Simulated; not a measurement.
HfTaNO3:

```xyz
6
Lattice="3.5235 0.0000 0.0000 0.0000 3.5896 0.0000 0.0000 0.0000 5.2943" Properties=species:S:1:pos:R:3 pbc="T T T"
Ta    1.7617    1.7948    4.0272
Hf    0.0000    0.0000    1.2604
O     0.0000    1.7948    0.3135
O     1.7617    0.0000    2.3208
O     0.0000    1.7948    3.0421
N     1.7617    0.0000    4.9188
```

The cell comes from a database or a generator and needn't be the stable form of this composition.

Base run:

```yaml
Program: an electronic-structure code
Functional: PBEsol
Potentials_or_basis: built-in PAW
Cutoff: 420 eV
Density_cutoff: 1680 eV
k_mesh: 8 × 8 × 5
Occupations: fermi-dirac, width 0.05 eV
Spin: no spin polarisation
Hubbard_terms: Hf d U = 1 eV, Ta d U = 1 eV
```

Its results: band gap on the k mesh 1.96 eV, indirect (least direct gap 2.06 eV); pressure -6.2 GPa; largest force 0.223 eV/Å.

Problem. The run is repeated on the same cell with these changes: hubbard terms from Hf d U = 1 eV, Ta d U = 1 eV to Hf d U = 3 eV, Ta d U = 3 eV. What comes out?

Solution. Band gap on the k mesh 2.20 eV, indirect (least direct gap 2.29 eV); pressure -4.0 GPa; largest force 0.334 eV/Å.

Caveats: spin-orbit coupling is left out, which moves the levels of the heavy elements; the PAW data sets come from PBE, with cores solved anew for the run's functional, which leaves a small shift of forces and pressure.

Not every run made on this cell is shown here.

Cost: of two timed runs behind this (PBEsol+U band structure; inputs of 6 atoms), the shorter took 21 s of wall time and the longer 22 s, on 2 threads of Intel Xeon Platinum 8488C (Sapphire Rapids). Launch command: `dft run input.yaml --threads 2 --pin off --max-ram 5632MiB --backend cpu --events-out ev --progress --plain --runs-dir out`. The hosts were shared with other jobs. The program was a development build.
